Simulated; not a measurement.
**KLuS2: response to strain**

Aim: deform KLuS2 (zz strain of -2 %) and compute stress, forces and field gradients with LAPW, PAW and all-electron datasets made for the crystal.

Computed with an electronic-structure code (DFT LDA, scalar-relativistic, unless a step's input says otherwise).

### Step 1. The starting structure

Symmetry: R-3m, No. 166, trigonal system. Conventional cell: a = 3.949 Å, b = 3.949 Å, c = 21.871 Å, α = 90.00°, β = 90.00°, γ = 120.00°. K (site symmetry -3m) has 6 S at 3.15 Å in its first shell of neighbours. Lu (site symmetry -3m) has 6 S at 2.71 Å in its first shell of neighbours. S (site symmetry 3m) has 3 Lu at 2.71 Å and 3 K at 3.15 Å in its first shell of neighbours.

Coordinates:

```cif
data_structure
_symmetry_space_group_name_H-M 'R-3m:H'
_symmetry_Int_Tables_number 166
_cell_length_a 3.9490
_cell_length_b 3.9490
_cell_length_c 21.8710
_cell_angle_alpha 90.000
_cell_angle_beta 90.000
_cell_angle_gamma 120.000
_cell_volume 295.38
loop_
_atom_site_label
_atom_site_type_symbol
_atom_site_symmetry_multiplicity
_atom_site_Wyckoff_symbol
_atom_site_fract_x
_atom_site_fract_y
_atom_site_fract_z
_atom_site_occupancy
K1 K 3 a 0.00000 0.00000 0.00000 1
Lu1 Lu 3 b 0.33333 0.66667 0.16667 1
S1 S 6 c 0.00000 0.00000 0.23369 1
```

The file gives the conventional cell by its symmetry; the runs use the cell typed in the input.

Atoms are numbered in the order of the input: K1, Lu2, S3, S4.

### Step 2. The deformed structure

Space group R-3m before, R-3m after.

### Step 3. LAPW, all electrons

input.yaml

```yaml
crystal:
  lattice:
    - [1.9745012299, 1.1399788166, 7.1445234]
    - [-1.9745012299, 1.1399788166, 7.1445234]
    - [0.0, -2.2799576331, 7.1445234]
  atoms:
    - { symbol: K, position: [0.0, 0.0, 0.0] }
    - { symbol: Lu, position: [0.5, 0.5, 0.5] }
    - { symbol: S, position: [0.23369, 0.23369, 0.23369] }
    - { symbol: S, position: [0.76631, 0.76631, 0.76631] }
kpoints:
  mp_grid: { grid: [7, 7, 7] }
  band_path:
    path:
      - [0.0, 0.0, 0.0]
      - [0.5, 0.5, 0.5]
      - [0.8163604441, 0.1836395559, 0.5]
      - [0.5, -0.1836395559, 0.1836395559]
      - [0.5, 0.0, 0.0]
      - [0.0, 0.0, 0.0]
      - [0.341819778, -0.341819778, 0.0]
      - [0.658180222, 0.0, 0.341819778]
      - [0.5, 0.0, 0.5]
    npoints: 5
scf:
  occupations: { method: fermi_dirac, width: 0.01 }
hamiltonian:
  xc: lda
  pseudopotentials: { kind: all_electron, lapw: { basis_error: 0.001 } }
output:
  forces: true
  stress: true
  eigenvalues: true
```

On the command line:

```console
dft run input.yaml --threads 1 --pin off --max-ram 4096MiB --backend cpu --events-out ev --progress --plain --runs-dir out
```

Log (excerpt; [...] marks lines left out):

```text
LAPW: plane waves up to 7.700 Å⁻¹, error target 1.0e-3 eV per atom; small_component_spin mean_spin; S in spheres of 1.147 Å, 14 of its electrons in bands, Dirac shells []; K in spheres of 1.548 Å, 9 of its electrons in bands, Dirac shells []; Lu in spheres of 1.548 Å, 35 of its electrons [...]
Pseudopotentials: kind: all_electron
Pseudopotential: K, LAPW, valence charge 9, Koelling and Harmon's equation, gaussian nucleus
Pseudopotential: Lu, LAPW, valence charge 35, Koelling and Harmon's equation, gaussian nucleus
Pseudopotential: S, LAPW, valence charge 14, Koelling and Harmon's equation, gaussian nucleus
Functional definition: SPW92
[...]
Crystal: 4 atoms, lattice volume = 96.489 Å³
Basis set: ecut = 225.87666260562304 eV, 743 PW (Γ), FFT grids on a1−a3, a2−a3, a3, exchange–correlation at level 2
Bands: 44, of which v1, the nominal top of the filled ones, is band 36 counted from 1 (35 counted from 0)
Symmetry: 12 space group operations
Space group: R-3m (ITA 166), of the structure as read, at distance tolerance 4.6e-5 Å
k-points: 44 of 343
[...]
SCF iter   1: F=—  HF=-434016.155099 eV  |F-HF|=—  |Δ(HF+E_count)|=         —  Δρ=3.78e-2  dr2=2.79e0  ethr=3.87e-3  ⟨swp⟩=2.0  Hψ=12649  notcnv=0
[...]
the basis was enlarged: its passes take 191.0 KiB over the memory plan, 1 of 1 planned eigensolver slots
[...]
SCF iter   9: F=-434015.094175 eV  HF=-434015.094175 eV  |F-HF|=1.70e-8  |Δ(HF+E_count)|=   7.31e-7  Δρ=7.84e-6  dr2=9.38e-8  ethr=1.55e-9  ⟨swp⟩=3.0  Hψ=5877  notcnv=0
[...]
NSCF: frozen V_eff on 41 k-points
SCF converged after 9 iterations
Free energy (F): -434015.094175 eV
[...]
E sigma→0 (E₀):  -434015.094175 eV
Fermi energy:    8.932333 eV
[...]
--- Forces (eV/Å), atoms counted from 1 ---
  atom   1  K     -0.00000000     0.00000000     0.00000000
  atom   2  Lu     0.00000000    -0.00000000    -0.00000000
  atom   3  S     -0.00000000    -0.00000000    -0.15567693
  atom   4  S      0.00000000     0.00000000     0.15567693
[...]
--- Stress (GPa, compression-positive) ---
       -3.229513       0.000000      -0.000000
        0.000000      -3.229513       0.000000
       -0.000000       0.000000      -1.961791
  P = ⅓ Tr σ = -2.8069 GPa (-28.069 kbar)
--- Band table (eV; the first three rows and the last of 44) ---
[...]
```

It took 48 s on 1 thread of Arm Neoverse V2, shared host; peak memory 0.53 GiB.

In short: pressure -2.81 GPa; gap 2.07 eV, indirect from Γ to F; largest force 0.156 eV/Å.

### Step 4. PAW on the default files

input.yaml

```yaml
crystal:
  lattice:
    - [1.9745012299, 1.1399788166, 7.1445234]
    - [-1.9745012299, 1.1399788166, 7.1445234]
    - [0.0, -2.2799576331, 7.1445234]
  atoms:
    - { symbol: K, position: [0.0, 0.0, 0.0] }
    - { symbol: Lu, position: [0.5, 0.5, 0.5] }
    - { symbol: S, position: [0.23369, 0.23369, 0.23369] }
    - { symbol: S, position: [0.76631, 0.76631, 0.76631] }
kpoints:
  mp_grid: { grid: [7, 7, 7] }
scf:
  occupations: { method: fermi_dirac, width: 0.01 }
hamiltonian:
  xc: lda
  pseudopotentials: { kind: paw }
output:
  forces: true
  stress: true
  eigenvalues: true
  efg: { contact_densities: true }
```

On the command line:

```console
dft run input.yaml --threads 1 --pin off --max-ram 4096MiB --backend cpu --events-out ev --progress --plain --runs-dir out
```

Log (excerpt; [...] marks lines left out):

```text
[...]
Lu: output.efg is read without spin–orbit coupling, which moves field gradients at and beside such atoms by some per cent and up to a factor of two; PAW files take it under magnetization.noncollinear and magnetization.spin_orbit
[...]
Pseudopotentials: kind: paw
Pseudopotential: K, paw, valence charge 9, recommended cutoff 420 eV (normal)
Pseudopotential: Lu, paw, valence charge 25, recommended cutoff 420 eV (normal)
Pseudopotential: S, paw, valence charge 6, recommended cutoff 420 eV (normal)
[... 1 set-up line as earlier in the session ...]
[...]
Crystal: 4 atoms, lattice volume = 96.489 Å³
Basis set: ecut = 420 eV, 1925 PW (Γ), FFT grids on a1−a3, a2−a3, a3
Bands: 28, of which v1, the nominal top of the filled ones, is band 23 counted from 1 (22 counted from 0)
[... 2 set-up lines as earlier in the session ...]
[...]
--- Stress (GPa, compression-positive) ---
       -3.236045       0.000000      -0.000000
        0.000000      -3.236045       0.000000
       -0.000000       0.000000      -1.968904
  P = ⅓ Tr σ = -2.8137 GPa (-28.137 kbar)
--- PAW observables at the nuclei: V_zz in 10²¹ V/m², potentials from the cell's mean, atoms counted from 1 ---
  atom   1  K  V_zz =    -1.746545   η = 0.0000   by run symmetry: allowed
            electrostatic potential = -2067.674161 V   contact ρ = 34517.380131 e/Å³
  atom   2  Lu V_zz =    +3.962923   η = 0.0000   by run symmetry: allowed
            electrostatic potential = -13863.840652 V   contact ρ = 6938577.381864 e/Å³
  atom   3  S  V_zz =    -0.519425   η = 0.0000   by run symmetry: allowed
            electrostatic potential = -1634.967205 V   contact ρ = 19601.422168 e/Å³
  atom   4  S  V_zz =    -0.519425   η = 0.0000   by run symmetry: allowed
            electrostatic potential = -1634.967205 V   contact ρ = 19601.422168 e/Å³
--- Band table (eV; the first three rows and the last of 44) ---
[... band rows left out ...]
[...]
```

It took 9.3 s on 1 thread of Arm Neoverse V2, shared host; peak memory 0.46 GiB.

This run gives: pressure -2.81 GPa; gap on the k mesh 2.12 eV (an odd mesh misses the zone boundary); largest force 0.157 eV/Å; Vzz K1 -1.75 (η = 0.00), Lu2 3.96 (η = 0.00), S3 -0.52 (η = 0.00) (10²¹ V/m²).

### Step 5. All-electron PAW on datasets made for the crystal

input.yaml: that of step 4 with these lines changed.

```diff
@@ -16,3 +16,3 @@
   xc: lda
-  pseudopotentials: { kind: paw }
+  pseudopotentials: { kind: all_electron, datasets: crystal }
 output:
```

On the command line:

```console
dft run input.yaml --threads 1 --pin off --max-ram 4096MiB --backend cpu --events-out ev --progress --plain --runs-dir out
```

Log (excerpt; [...] marks lines left out):

```text
[...]
Lu: output.efg is read without spin–orbit coupling, which moves field gradients at and beside such atoms by some per cent and up to a factor of two; PAW files take it under magnetization.noncollinear and magnetization.spin_orbit
[...]
[... 1 set-up line as earlier in the session ...]
Pseudopotential: K, paw, valence charge 9, recommended cutoff 340 eV (normal), Koelling and Harmon's equation, gaussian nucleus
Pseudopotential: Lu, paw, valence charge 25, recommended cutoff 340 eV (normal), Koelling and Harmon's equation, gaussian nucleus
Pseudopotential: S, paw, valence charge 6, recommended cutoff 340 eV (normal), Koelling and Harmon's equation, gaussian nucleus
[... 1 set-up line as earlier in the session ...]
[...]
Crystal: 4 atoms, lattice volume = 96.489 Å³
Basis set: ecut = 340 eV, 1347 PW (Γ), FFT grids on a1−a3, a2−a3, a3
[...]
--- Stress (GPa, compression-positive) ---
       -3.229746       0.000000      -0.000000
        0.000000      -3.229746       0.000000
       -0.000000       0.000000      -1.962174
  P = ⅓ Tr σ = -2.8072 GPa (-28.072 kbar)
--- PAW observables at the nuclei: V_zz in 10²¹ V/m², potentials from the cell's mean, atoms counted from 1 ---
  atom   1  K  V_zz =    -1.753194   η = 0.0000   by run symmetry: allowed
            electrostatic potential = -2064.459224 V   contact ρ = 34557.112501 e/Å³
  atom   2  Lu V_zz =    +4.299895   η = 0.0000   by run symmetry: allowed
            electrostatic potential = -13857.981151 V   contact ρ = 6935327.517123 e/Å³
  atom   3  S  V_zz =    -0.520396   η = 0.0000   by run symmetry: allowed
            electrostatic potential = -1631.642749 V   contact ρ = 19619.194497 e/Å³
  atom   4  S  V_zz =    -0.520396   η = 0.0000   by run symmetry: allowed
            electrostatic potential = -1631.642749 V   contact ρ = 19619.194497 e/Å³
--- Band table (eV; the first three rows and the last of 44) ---
[... band rows left out ...]
[...]
```

It took 24 s on 1 thread of Arm Neoverse V2, shared host; peak memory 0.83 GiB.

In short: pressure -2.81 GPa; gap on the k mesh 2.12 eV (an odd mesh misses the zone boundary); largest force 0.156 eV/Å; Vzz K1 -1.75 (η = 0.00), Lu2 4.30 (η = 0.00), S3 -0.52 (η = 0.00) (10²¹ V/m²).

### Step 6. Side by side

Stress (GPa, compression positive):

| method | xx | yy | zz | yz | xz | xy |
| --- | --- | --- | --- | --- | --- | --- |
| LAPW | -3.23 | -3.23 | -1.96 | 0.00 | 0.00 | 0.00 |
| PAW | -3.24 | -3.24 | -1.97 | 0.00 | 0.00 | 0.00 |
| crystal datasets | -3.23 | -3.23 | -1.96 | 0.00 | 0.00 | 0.00 |

Forces (eV/Å):

| atom | LAPW x | LAPW y | LAPW z | PAW x | PAW y | PAW z | crystal datasets x | crystal datasets y | crystal datasets z |
| --- | --- | --- | --- | --- | --- | --- | --- | --- | --- |
| K1 | 0.000 | 0.000 | 0.000 | 0.000 | 0.000 | 0.000 | 0.000 | 0.000 | 0.000 |
| Lu2 | 0.000 | 0.000 | 0.000 | 0.000 | 0.000 | 0.000 | 0.000 | 0.000 | 0.000 |
| S3 | 0.000 | 0.000 | -0.156 | 0.000 | 0.000 | -0.157 | 0.000 | 0.000 | -0.156 |
| S4 | 0.000 | 0.000 | 0.156 | 0.000 | 0.000 | 0.157 | 0.000 | 0.000 | 0.156 |

| method | pressure (GPa) | gap on the k mesh (eV) | largest force (eV/Å) | Vzz K1 (10²¹ V/m²) | Vzz Lu2 (10²¹ V/m²) | Vzz S3 (10²¹ V/m²) | SCF cycles, by the record's count |
| --- | --- | --- | --- | --- | --- | --- | --- |
| LAPW | -2.81 | 2.12 | 0.156 | – | – | – | 9 |
| PAW | -2.81 | 2.12 | 0.157 | -1.75 | 3.96 | -0.52 | 8 |
| crystal datasets | -2.81 | 2.12 | 0.156 | -1.75 | 4.30 | -0.52 | 9 |

### Step 7. Outcome

| quantity | value |
| --- | --- |
| pressure | LAPW -2.81, PAW -2.81, crystal datasets -2.81 GPa |
| largest shear or deviatoric stress (LAPW) | 0.85 GPa |

What this shows: The largest part of the stress beyond the pressure is 0.85 GPa in size, in the zz component; the atoms are carried along and not relaxed. No run of the undeformed cell stands beside it, so pressure and stress hold what the given cell had before the change, as far as its symmetry allows. PAW: stress within 0.01 GPa of LAPW, forces within 1 meV/Å. Crystal datasets: stress within 0.01 GPa of LAPW, forces within 1 meV/Å. Spin-orbit coupling is left out, though the cell holds Lu; in elements this heavy it can shift bands and gaps by tenths of an eV.

The gaps are Kohn-Sham values of a semilocal functional, not quasiparticle or optical gaps. Such gaps usually fall short of the measured ones.
